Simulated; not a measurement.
# MgH8C2S2N2O4: from the listed structure to its properties, part 2 of 3

Aim: for MgH8C2S2N2O4, relax cell and atoms.

DFT PBEsol, scalar-relativistic, plane waves, PAW.

## 3. A loose first relaxation

input.yaml reads:

```yaml
crystal:
  lattice:
    - [7.869, 0.0, 0.0]
    - [0.0, 9.03, 0.0]
    - [-3.001405935, 0.0, 6.8601535269]
  atoms:
    - { symbol: Mg, position: [0.0, 0.0, 0.0] }
    - { symbol: Mg, position: [0.0, 0.5, 0.5] }
    - { symbol: H, position: [0.2427, 0.9423, 0.8449] }
    - { symbol: H, position: [0.7573, 0.4423, 0.6551] }
    - { symbol: H, position: [0.7573, 0.0577, 0.1551] }
    - { symbol: H, position: [0.2427, 0.5577, 0.3449] }
    - { symbol: H, position: [0.8963, 0.1871, 0.6843] }
    - { symbol: H, position: [0.1037, 0.6871, 0.8157] }
    - { symbol: H, position: [0.1037, 0.8129, 0.3157] }
    - { symbol: H, position: [0.8963, 0.3129, 0.1843] }
    - { symbol: H, position: [0.7924, 0.0371, 0.6225] }
    - { symbol: H, position: [0.2076, 0.5371, 0.8775] }
    - { symbol: H, position: [0.2076, 0.9629, 0.3775] }
    - { symbol: H, position: [0.7924, 0.4629, 0.1225] }
    - { symbol: H, position: [0.3144, 0.8817, 0.0565] }
    - { symbol: H, position: [0.6856, 0.3817, 0.4435] }
    - { symbol: H, position: [0.6856, 0.1183, 0.9435] }
    - { symbol: H, position: [0.3144, 0.6183, 0.5565] }
    - { symbol: C, position: [0.73159, 0.71168, 0.86319] }
    - { symbol: C, position: [0.26841, 0.21168, 0.63681] }
    - { symbol: C, position: [0.26841, 0.28832, 0.13681] }
    - { symbol: C, position: [0.73159, 0.78832, 0.36319] }
    - { symbol: S, position: [0.59744, 0.56486, 0.81808] }
    - { symbol: S, position: [0.40256, 0.06486, 0.68192] }
    - { symbol: S, position: [0.40256, 0.43514, 0.18192] }
    - { symbol: S, position: [0.59744, 0.93514, 0.31808] }
    - { symbol: "N", position: [0.82686, 0.81421, 0.89863] }
    - { symbol: "N", position: [0.17314, 0.31421, 0.60137] }
    - { symbol: "N", position: [0.17314, 0.18579, 0.10137] }
    - { symbol: "N", position: [0.82686, 0.68579, 0.39863] }
    - { symbol: O, position: [0.20732, 0.88933, 0.93576] }
    - { symbol: O, position: [0.79268, 0.38933, 0.56424] }
    - { symbol: O, position: [0.79268, 0.11067, 0.06424] }
    - { symbol: O, position: [0.20732, 0.61067, 0.43576] }
    - { symbol: O, position: [0.89298, 0.08646, 0.72415] }
    - { symbol: O, position: [0.10702, 0.58646, 0.77585] }
    - { symbol: O, position: [0.10702, 0.91354, 0.27585] }
    - { symbol: O, position: [0.89298, 0.41354, 0.22415] }
basis:
  ecutwfc: 420
kpoints:
  mp_grid: { grid: [4, 2, 4] }
hamiltonian:
  xc: pbesol
scf:
  occupations: { method: gaussian, width: 0.1 }
output:
  forces: true
  stress: true
  eigenvalues: true
relax:
  adjacent_minimum: "off"
  f_tol: 0.05
  max_steps: 80
  cell: { stress_tol: 0.5 }
```

The run is started by

```console
dft run input.yaml --threads 8 --pin off --max-ram 22528MiB --backend cpu --events-out ev --progress --plain --runs-dir out
```

The log of the run:

```text
Warning: RAYON_NUM_THREADS=8 ignored (pool sized by the plan → 8); use --threads N
Engine: dft, aarch64-unknown-linux-gnu
Pseudopotentials: kind: paw
Pseudopotential: Mg, paw, valence charge 10, recommended cutoff 420 eV (normal), Mg.paw
Pseudopotential: H, paw, valence charge 1, recommended cutoff 420 eV (normal), H.paw
Pseudopotential: C, paw, valence charge 4, recommended cutoff 420 eV (normal), C.paw
Pseudopotential: S, paw, valence charge 6, recommended cutoff 420 eV (normal), S.paw
Pseudopotential: N, paw, valence charge 5, recommended cutoff 420 eV (normal), N.paw
Pseudopotential: O, paw, valence charge 6, recommended cutoff 420 eV (normal), O.paw
Functional definition: PBEsol
  exchange = pbesol_x
  correlation = pbesol_c
Crystal: 38 atoms, lattice volume = 487.462 Å³
Basis set: ecut = 420 eV, 9533 PW (Γ), exchange–correlation on 108×128×108 points (8 copies of the dense FFT grid, shifted against one another)
Bands: 110, of which v1, the nominal top of the filled ones, is band 72 counted from 1 (71 counted from 0)
Symmetry: 4 space group operations
Space group: P21/c (ITA 14), of the structure as read, at distance tolerance 7.9e-5 Å
k-points: 20 of 32
Non-local potential: Mg, projectors of the file, l = 0: 3, l = 1: 2, l = 2: 1
Non-local potential: H, projectors of the file, l = 0: 2, l = 1: 1
Non-local potential: C, projectors of the file, l = 0: 2, l = 1: 2, l = 2: 1
Non-local potential: S, projectors of the file, l = 0: 2, l = 1: 2, l = 2: 2
Non-local potential: N, projectors of the file, l = 0: 2, l = 1: 2, l = 2: 1
Non-local potential: O, projectors of the file, l = 0: 2, l = 1: 2, l = 2: 1
PAW form: soft (Blöchl's): semilocal exchange-correlation on the pseudo side does not see the compensation charge
PAW frozen core: Mg, regenerated for the run's functional, and the local potential with it (the file was generated under x = pbe(κ = 0.804, μ = 0.2195149727645171), c = pbe(β = 0.06672455060314922))
PAW frozen core: C, regenerated for the run's functional, and the local potential with it (the file was generated under x = pbe(κ = 0.804, μ = 0.2195149727645171), c = pbe(β = 0.06672455060314922))
PAW frozen core: S, regenerated for the run's functional, and the local potential with it (the file was generated under x = pbe(κ = 0.804, μ = 0.2195149727645171), c = pbe(β = 0.06672455060314922))
PAW frozen core: N, regenerated for the run's functional, and the local potential with it (the file was generated under x = pbe(κ = 0.804, μ = 0.2195149727645171), c = pbe(β = 0.06672455060314922))
PAW frozen core: O, regenerated for the run's functional, and the local potential with it (the file was generated under x = pbe(κ = 0.804, μ = 0.2195149727645171), c = pbe(β = 0.06672455060314922))
PAW one-centre angular grid: Mg, 110 points (default); XC on 64 Gauss nodes
PAW one-centre angular grid: H, 110 points (default); XC on 64 Gauss nodes
PAW one-centre angular grid: C, 110 points (default); XC on 64 Gauss nodes
PAW one-centre angular grid: S, 110 points (default); XC on 64 Gauss nodes
PAW one-centre angular grid: N, 110 points (default); XC on 64 Gauss nodes
PAW one-centre angular grid: O, 110 points (default); XC on 64 Gauss nodes
Initial density: superposition of atomic densities (neutral atoms: chi_scale 0, normalization atom), corrected by the library's trained network
Initial wavefunctions: pseudopotential atomic-orbital guess
Functional: x = pbesol(κ = 0.804, μ = 0.12345679012345678), c = pbesol(β = 0.046)
SCF iter   1: F=—  HF=-14610.528822 eV  |F-HF|=—  |Δ(HF+E_count)|=         —  Δρ=7.03e-3  dr2=2.07e-1  ethr=1.77e-3  ⟨swp⟩=6.0  Hψ=10101  notcnv=0  defer=109
preconditioner: auto → Resta (q_TF=auto, 2.227 Å⁻¹)  ε∞=2.6  [insulator: Δε(μ)=4.193 eV  Ē_g=15.160 eV  σ=0.100 eV  W_gap=1.00  n_scr=84 (ndim 8)  ℏωp=19.0 eV  f_vac=0.179  D(μ)=0.00/eV (n_scr^D=0)  ε∞_Penn≈2.6]
SCF iter   2: F=—  HF=-14610.483746 eV  |F-HF|=—  |Δ(HF+E_count)|=   4.51e-2  Δρ=2.68e-3  dr2=3.87e-2  ethr=1.44e-4  ⟨swp⟩=2.0  Hψ=3799  notcnv=0  defer=345
SCF iter   3: F=—  HF=-14610.478887 eV  |F-HF|=—  |Δ(HF+E_count)|=   4.86e-3  Δρ=1.28e-3  dr2=6.10e-3  ethr=2.68e-5  ⟨swp⟩=2.0  Hψ=2699  notcnv=0  defer=345
SCF iter   4: F=—  HF=-14610.478787 eV  |F-HF|=—  |Δ(HF+E_count)|=   9.95e-5  Δρ=5.59e-4  dr2=1.57e-3  ethr=4.24e-6  ⟨swp⟩=2.0  Hψ=2699  notcnv=0  defer=345
SCF iter   5: F=—  HF=-14610.478860 eV  |F-HF|=—  |Δ(HF+E_count)|=   7.26e-5  Δρ=1.34e-4  dr2=9.01e-5  ethr=1.09e-6  ⟨swp⟩=2.0  Hψ=2380  notcnv=0  defer=345
SCF iter   6: F=—  HF=-14610.479111 eV  |F-HF|=—  |Δ(HF+E_count)|=   2.51e-4  Δρ=3.91e-5  dr2=8.75e-6  ethr=6.26e-8  ⟨swp⟩=2.0  Hψ=2888  notcnv=0  defer=352
SCF iter   7: F=—  HF=-14610.479120 eV  |F-HF|=—  |Δ(HF+E_count)|=   9.63e-6  Δρ=1.76e-5  dr2=1.45e-6  ethr=6.08e-9  ⟨swp⟩=2.0  Hψ=2687  notcnv=0  defer=352
SCF iter   8: F=—  HF=-14610.479122 eV  |F-HF|=—  |Δ(HF+E_count)|=   1.59e-6  Δρ=6.15e-6  dr2=1.73e-7  ethr=1.00e-9  ⟨swp⟩=2.0  Hψ=2917  notcnv=0  defer=377
SCF iter   9: F=-14610.479122 eV  HF=-14610.479122 eV  |F-HF|=2.52e-8  |Δ(HF+E_count)|=   2.42e-7  Δρ=2.10e-6  dr2=1.89e-8  ethr=6.94e-11  ⟨swp⟩=13.7  Hψ=12163  notcnv=0
SCF 1 converged in 9 iterations: F = -14610.479122 eV  dr2 = 1.89e-8
relax step   1: F+E_penalty+E_count = -14610.47912217 eV  Δ(F+E_penalty+E_count) = +0.000e0 eV  max|allowed force component| = 2.162e0 eV/Å  Δτ_max = 0.0000 Å  P = +3.085 GPa  Ω = 487.462 Å³  (9 SCF iters, dr2 threshold 1.00e-7 eV, accepted)
[... from here on, the SCF cycles and remarks between the steps are left out ...]
relax step   2: F+E_penalty+E_count = -14611.00283748 eV  Δ(F+E_penalty+E_count) = -5.237e-1 eV  max|allowed force component| = 1.092e0 eV/Å  Δτ_max = 0.1531 Å  P = +1.022 GPa  Ω = 465.455 Å³  energy of the carried Pulay correction = +6.293e-2 eV  (8 SCF iters, dr2 threshold 3.80e-6 eV, accepted)
relax step   3: F+E_penalty+E_count = -14611.06775078 eV  Δ(F+E_penalty+E_count) = -6.491e-2 eV  max|allowed force component| = 3.111e-1 eV/Å  Δτ_max = 0.1690 Å  P = -0.384 GPa  Ω = 479.147 Å³  energy of the carried Pulay correction = +2.344e-2 eV  (8 SCF iters, dr2 threshold 3.80e-6 eV, accepted)
relax step   4: F+E_penalty+E_count = -14611.13702322 eV  Δ(F+E_penalty+E_count) = -6.927e-2 eV  max|allowed force component| = 2.493e-1 eV/Å  Δτ_max = 0.1031 Å  P = -0.363 GPa  Ω = 476.241 Å³  energy of the carried Pulay correction = +3.173e-2 eV  (7 SCF iters, dr2 threshold 3.80e-6 eV, accepted)
relax step   5: F+E_penalty+E_count = -14611.17167680 eV  Δ(F+E_penalty+E_count) = -3.465e-2 eV  max|allowed force component| = 1.110e-1 eV/Å  Δτ_max = 0.0308 Å  P = -0.149 GPa  Ω = 473.756 Å³  energy of the carried Pulay correction = +3.885e-2 eV  (6 SCF iters, dr2 threshold 3.80e-6 eV, accepted)
relax step   6: F+E_penalty+E_count = -14611.19139321 eV  Δ(F+E_penalty+E_count) = -1.972e-2 eV  max|allowed force component| = 5.299e-2 eV/Å  Δτ_max = 0.0489 Å  P = -0.011 GPa  Ω = 472.322 Å³  energy of the carried Pulay correction = +4.298e-2 eV  (7 SCF iters, dr2 threshold 7.70e-7 eV, accepted)
relax step   7: F+E_penalty+E_count = -14611.19368226 eV  Δ(F+E_penalty+E_count) = -2.289e-3 eV  max|allowed force component| = 3.077e-2 eV/Å  Δτ_max = 0.0145 Å  P = +0.041 GPa  Ω = 472.327 Å³  energy of the carried Pulay correction = +4.297e-2 eV  (7 SCF iters, dr2 threshold 1.75e-7 eV, accepted)
relax step   8: F+E_penalty+E_count = -14611.16221464 eV  Δ(F+E_penalty+E_count) = +3.147e-2 eV  max|allowed force component| = 3.095e-2 eV/Å  Δτ_max = 0.0000 Å  P = -0.065 GPa  Ω = 472.327 Å³  stress off target by 1.71e-1 GPa  SCF on the basis re-selected at this cell (its energy is not comparable with the rows above)  (5 SCF iters)
basis re-selected at this cell: Δ(F+E_penalty+E_count) = +3.147e-2 eV, ΔP = -0.106 GPa vs the last step (what re-selecting the basis moved, of the pressure what is left beyond the Pulay correction that the steps carried, after the strain that the cell walked since its last selection, with what the two solves' SCF thresholds leave and, on support functions, any second-order correction that the steps lacked; it is no measure of the basis error at this ecutwfc). The dense FFT grid was sized anew with the basis: this SCF ran on 54×64×50 points, the steps before it on 54×64×54, so part of this shift can come from that change (see relax.cell in the input reference). This SCF's stress stands 1.71e-1 GPa from its target on what of the cell is left free (relax.cell.stress_tol is 5.00e-1 GPa) and its largest allowed force component is 3.10e-2 eV/Å (relax.f_tol is 5.00e-2 eV/Å): within both
SCF converged after 5 iterations
Free energy (F): -14611.162215 eV
Harris-Foulkes:  -14611.162215 eV  (|F-HF|=3.79e-9)
Internal energy: -14611.162215 eV  (E = F + TS)
E sigma→0 (E₀):  -14611.162215 eV
Fermi energy:    2.581955 eV
--- Per-component energies (eV) ---
  E_band       = -1636.225955
  E_kinetic    = 3060.546273
  E_local      = -12412.139948  (includes V_loc(G=0)·N_el)
  E_nonlocal   = 1022.756782
  E_hartree    = 4520.448486
  E_xc         = -1573.816438
  E_vxc        = -1867.657369  (∫ρ·V_xc dr)
  E_paw        = -5004.368105  (= ΣΔE_a)
  E_vpaw       = -480.632032  (= ΣTr[D̂ρ^β])
  E_aug_tail   = 0.002166  (compensation charges beyond the density's cutoff)
  E_ewald      = -4225.436053
  E_core_change = 0.844622  (= ΣΔE_core)
  E_smearing   = -0.000000  (= −TS)
  E_closure    = -0.000000  (closes the sum)
  Σ components = -14611.162215   (vs F -14611.162215, Δ=0.00e0)
--- Forces (eV/Å), atoms counted from 1 ---
  atom   1  Mg    -0.00000000    -0.00000000    -0.00000000
  atom   2  Mg     0.00000000     0.00000000     0.00000000
  atom   3  H     -0.00219224     0.00431568    -0.02312581
  atom   4  H      0.00219224     0.00431568     0.02312581
  atom   5  H      0.00219224    -0.00431568     0.02312581
  atom   6  H     -0.00219224    -0.00431568    -0.02312581
  atom   7  H     -0.00100814     0.00582871     0.00917753
  atom   8  H      0.00100814     0.00582871    -0.00917753
  atom   9  H      0.00100814    -0.00582871    -0.00917753
  atom  10  H     -0.00100814    -0.00582871     0.00917753
  atom  11  H     -0.01658997    -0.03095125    -0.00535937
  atom  12  H      0.01658997    -0.03095125     0.00535937
  atom  13  H      0.01658997     0.03095125     0.00535937
  atom  14  H     -0.01658997     0.03095125    -0.00535937
  atom  15  H     -0.00948227    -0.00467298     0.01549318
  atom  16  H      0.00948227    -0.00467298    -0.01549318
  atom  17  H      0.00948227     0.00467298    -0.01549318
  atom  18  H     -0.00948227     0.00467298     0.01549318
  atom  19  C      0.02368592    -0.00967636     0.01584971
  atom  20  C     -0.02368592    -0.00967636    -0.01584971
  atom  21  C     -0.02368592     0.00967636    -0.01584971
  atom  22  C      0.02368592     0.00967636     0.01584971
  atom  23  S     -0.01248796    -0.00867019    -0.01031678
  atom  24  S      0.01248796    -0.00867019     0.01031678
  atom  25  S      0.01248796     0.00867019     0.01031678
  atom  26  S     -0.01248796     0.00867019    -0.01031678
  atom  27  N     -0.01097975     0.02382464    -0.00084516
  atom  28  N      0.01097975     0.02382464     0.00084516
  atom  29  N      0.01097975    -0.02382464     0.00084516
  atom  30  N     -0.01097975    -0.02382464    -0.00084516
  atom  31  O      0.00425766    -0.00930571     0.00421233
  atom  32  O     -0.00425766    -0.00930571    -0.00421233
  atom  33  O     -0.00425766     0.00930571    -0.00421233
  atom  34  O      0.00425766     0.00930571     0.00421233
  atom  35  O      0.01339910     0.02947404     0.02592616
  atom  36  O     -0.01339910     0.02947404    -0.02592616
  atom  37  O     -0.01339910    -0.02947404    -0.02592616
  atom  38  O      0.01339910    -0.02947404     0.02592616
  max |Σ_I F_I| component: 6.94e-18 eV/Å
--- Stress (GPa, compression-positive) ---
       -0.036634       0.000000      -0.073414
        0.000000      -0.027075       0.000000
       -0.073414       0.000000      -0.131325
  P = ⅓ Tr σ = -0.0650 GPa (-0.650 kbar)
--- Band table (eV; the first three rows and the last of 20) ---
  k-point 0: bands = ["-72.1533", "-72.1533", "-39.1193", "-39.1193", "-39.1031", "-39.1031", "-39.0898", "-39.0898", "-19.6658", "-19.5895", "-19.5650", "-19.5612", "-19.0632", "-19.0102", "-18.9919", "-18.9606", "-16.3198", "-16.3175", "-16.2584", "-16.2572", "-12.6987", "-12.6918", "-12.6772", "-12.6684", "-7.3303", "-7.2676", "-7.2371", "-7.2278", "-7.1480", "-7.0769", "-7.0433", "-7.0006", "-6.0991", "-5.5294", "-5.2971", "-5.2791", "-5.0546", "-4.8012", "-4.7327", "-4.6181", "-4.5858", "-4.3035", "-4.2762", "-4.2046", "-3.7336", "-3.6862", "-3.4951", "-3.3514", "-3.2100", "-3.1961", "-3.1856", "-3.0013", "-2.9994", "-2.8963", "-2.7052", "-2.6190", "-2.2687", "-2.2203", "-2.1530", "-2.0601", "-1.4871", "-1.4645", "-1.4635", "-1.2993", "-0.4392", "-0.2507", "-0.2177", "-0.1085", "0.0916", "0.1173", "0.2291", "0.4049", "4.7590", "5.1976", "5.2874", "5.4375", "5.5568", "5.6183", "5.8031", "5.8299", "5.9442", "6.3060", "6.3694", "6.6707", "6.9136", "7.3417", "7.4677", "7.5284", "7.9486", "8.1976", "8.2300", "8.2409", "8.3346", "8.6244", "8.9433", "9.0032", "9.2566", "9.4034", "9.5430", "9.6069", "9.6351", "10.4609", "10.6627", "10.7137", "10.7300", "10.8943", "10.9935", "11.0371", "11.5080", "11.5948"]
[... 3 lines left out ...]
--- Relaxed structure (7 steps of the walk, 7 accepted, 1 SCFs on fresh bases) ---
  F+E_penalty+E_count = -14611.16221464 eV   max|allowed force component| = 3.095e-2 eV/Å   (the final SCF, on the basis selected at the relaxed cell)
  cell:  # Å, volume = 472.3274 Å³
    - [7.851754571787854, 2.214063615325596e-17, -0.09971256072955041]
    - [2.5407287388982244e-17, 8.990022996051625, 4.900633567045452e-17]
    - [-3.081757052623269, 2.8785537467172956e-17, 6.73051499108918]
  atoms:
    - { symbol: Mg, position: [5.76513318774721e-20, 1.646177454872439e-19, 5.989014072188403e-20] }
    - { symbol: Mg, position: [2.7755575615628914e-17, 0.49999999999999994, 0.49999999999999994] }
    - { symbol: H, position: [0.24529756762114724, 0.9447766422676052, 0.8372152063220872] }
    - { symbol: H, position: [0.7547024323788525, 0.44477664226760505, 0.6627847936779127] }
    - { symbol: H, position: [0.7547024323788527, 0.05522335773239487, 0.1627847936779127] }
    - { symbol: H, position: [0.24529756762114732, 0.555223357732395, 0.3372152063220873] }
    - { symbol: H, position: [0.8650202230683255, 0.20174706867507614, 0.6779565726831202] }
    - { symbol: H, position: [0.1349797769316744, 0.7017470686750762, 0.8220434273168797] }
    - { symbol: H, position: [0.13497977693167434, 0.7982529313249237, 0.3220434273168798] }
    - { symbol: H, position: [0.8650202230683255, 0.29825293132492386, 0.17795657268312018] }
    - { symbol: H, position: [0.7833879687090446, 0.041843123730781286, 0.603755610641091] }
    - { symbol: H, position: [0.21661203129095524, 0.5418431237307813, 0.896244389358909] }
    - { symbol: H, position: [0.21661203129095527, 0.9581568762692186, 0.39624438935890893] }
    - { symbol: H, position: [0.7833879687090446, 0.45815687626921864, 0.10375561064109097] }
    - { symbol: H, position: [0.32340061918682417, 0.8822503306565227, 0.05278341049412903] }
    - { symbol: H, position: [0.6765993808131757, 0.38225033065652264, 0.447216589505871] }
    - { symbol: H, position: [0.6765993808131757, 0.11774966934347723, 0.9472165895058707] }
    - { symbol: H, position: [0.32340061918682406, 0.6177496693434773, 0.552783410494129] }
    - { symbol: C, position: [0.7246981211886494, 0.7097912848906824, 0.8537391650738326] }
    - { symbol: C, position: [0.2753018788113504, 0.20979128489068252, 0.6462608349261671] }
    - { symbol: C, position: [0.2753018788113505, 0.29020871510931745, 0.14626083492616734] }
    - { symbol: C, position: [0.7246981211886492, 0.7902087151093174, 0.3537391650738326] }
    - { symbol: S, position: [0.596787968269143, 0.558290850644298, 0.8065915575517545] }
    - { symbol: S, position: [0.40321203173085685, 0.058290850644298044, 0.6934084424482455] }
    - { symbol: S, position: [0.40321203173085673, 0.44170914935570194, 0.19340844244824545] }
    - { symbol: S, position: [0.596787968269143, 0.9417091493557015, 0.3065915575517545] }
    - { symbol: N, position: [0.8175820948308761, 0.8178262255170727, 0.8911199014245961] }
    - { symbol: N, position: [0.1824179051691238, 0.31782622551707285, 0.6088800985754038] }
    - { symbol: N, position: [0.18241790516912382, 0.18217377448292715, 0.10888009857540382] }
    - { symbol: N, position: [0.8175820948308761, 0.6821737744829272, 0.39111990142459613] }
    - { symbol: O, position: [0.2047262129137218, 0.886714761403183, 0.9271759477537309] }
    - { symbol: O, position: [0.7952737870862778, 0.38671476140318317, 0.5728240522462688] }
    - { symbol: O, position: [0.7952737870862777, 0.11328523859681676, 0.07282405224626885] }
    - { symbol: O, position: [0.204726212913722, 0.6132852385968167, 0.42717594775373113] }
    - { symbol: O, position: [0.8779622191840039, 0.09582472676430133, 0.7194754132364277] }
    - { symbol: O, position: [0.12203778081599626, 0.5958247267643011, 0.7805245867635723] }
    - { symbol: O, position: [0.12203778081599628, 0.9041752732356987, 0.28052458676357234] }
    - { symbol: O, position: [0.8779622191840039, 0.40417527323569863, 0.2194754132364276] }
```

Run time: 1.9 min. Hardware: 8 threads of Arm Neoverse V2, shared host; peak memory 2.8 GiB.

The steps of the relaxation:

```csv
step,energy from step 1 (eV/cell),largest force component (eV/Å),pressure (GPa),volume (Å³)
1,0.0000,2.1619,3.08,487.46
2,-0.5237,1.0922,1.02,465.45
3,-0.5886,0.3111,-0.38,479.15
4,-0.6579,0.2493,-0.36,476.24
5,-0.6926,0.1110,-0.15,473.76
6,-0.7123,0.0530,-0.01,472.32
7,-0.7146,0.0308,0.04,472.33
8,-0.6831,0.0310,-0.07,472.33
```

Step 1 is the start. Step 8 repeats the geometry before it on a plane-wave basis chosen anew for that cell, so its energy need not be comparable with the rows above.

|  | before | after | change |
| --- | --- | --- | --- |
| a (Å) | 7.869 | 7.852 | -0.2 % |
| b (Å) | 9.030 | 8.990 | -0.4 % |
| c (Å) | 7.488 | 7.403 | -1.1 % |
| β (°) | 113.63 | 115.33 | +1.5 % |
| volume (Å³/atom) | 12.83 | 12.43 | -3.1 % |
| shortest distance (Å) | 0.960 | 0.988 | +3.0 % |
| space group (0.01 Å) | P2_1/c | P2_1/c | same |

The run keeps the 4 symmetry operations of the start, so it could not have lowered the symmetry.

[end of part 2 of 3]
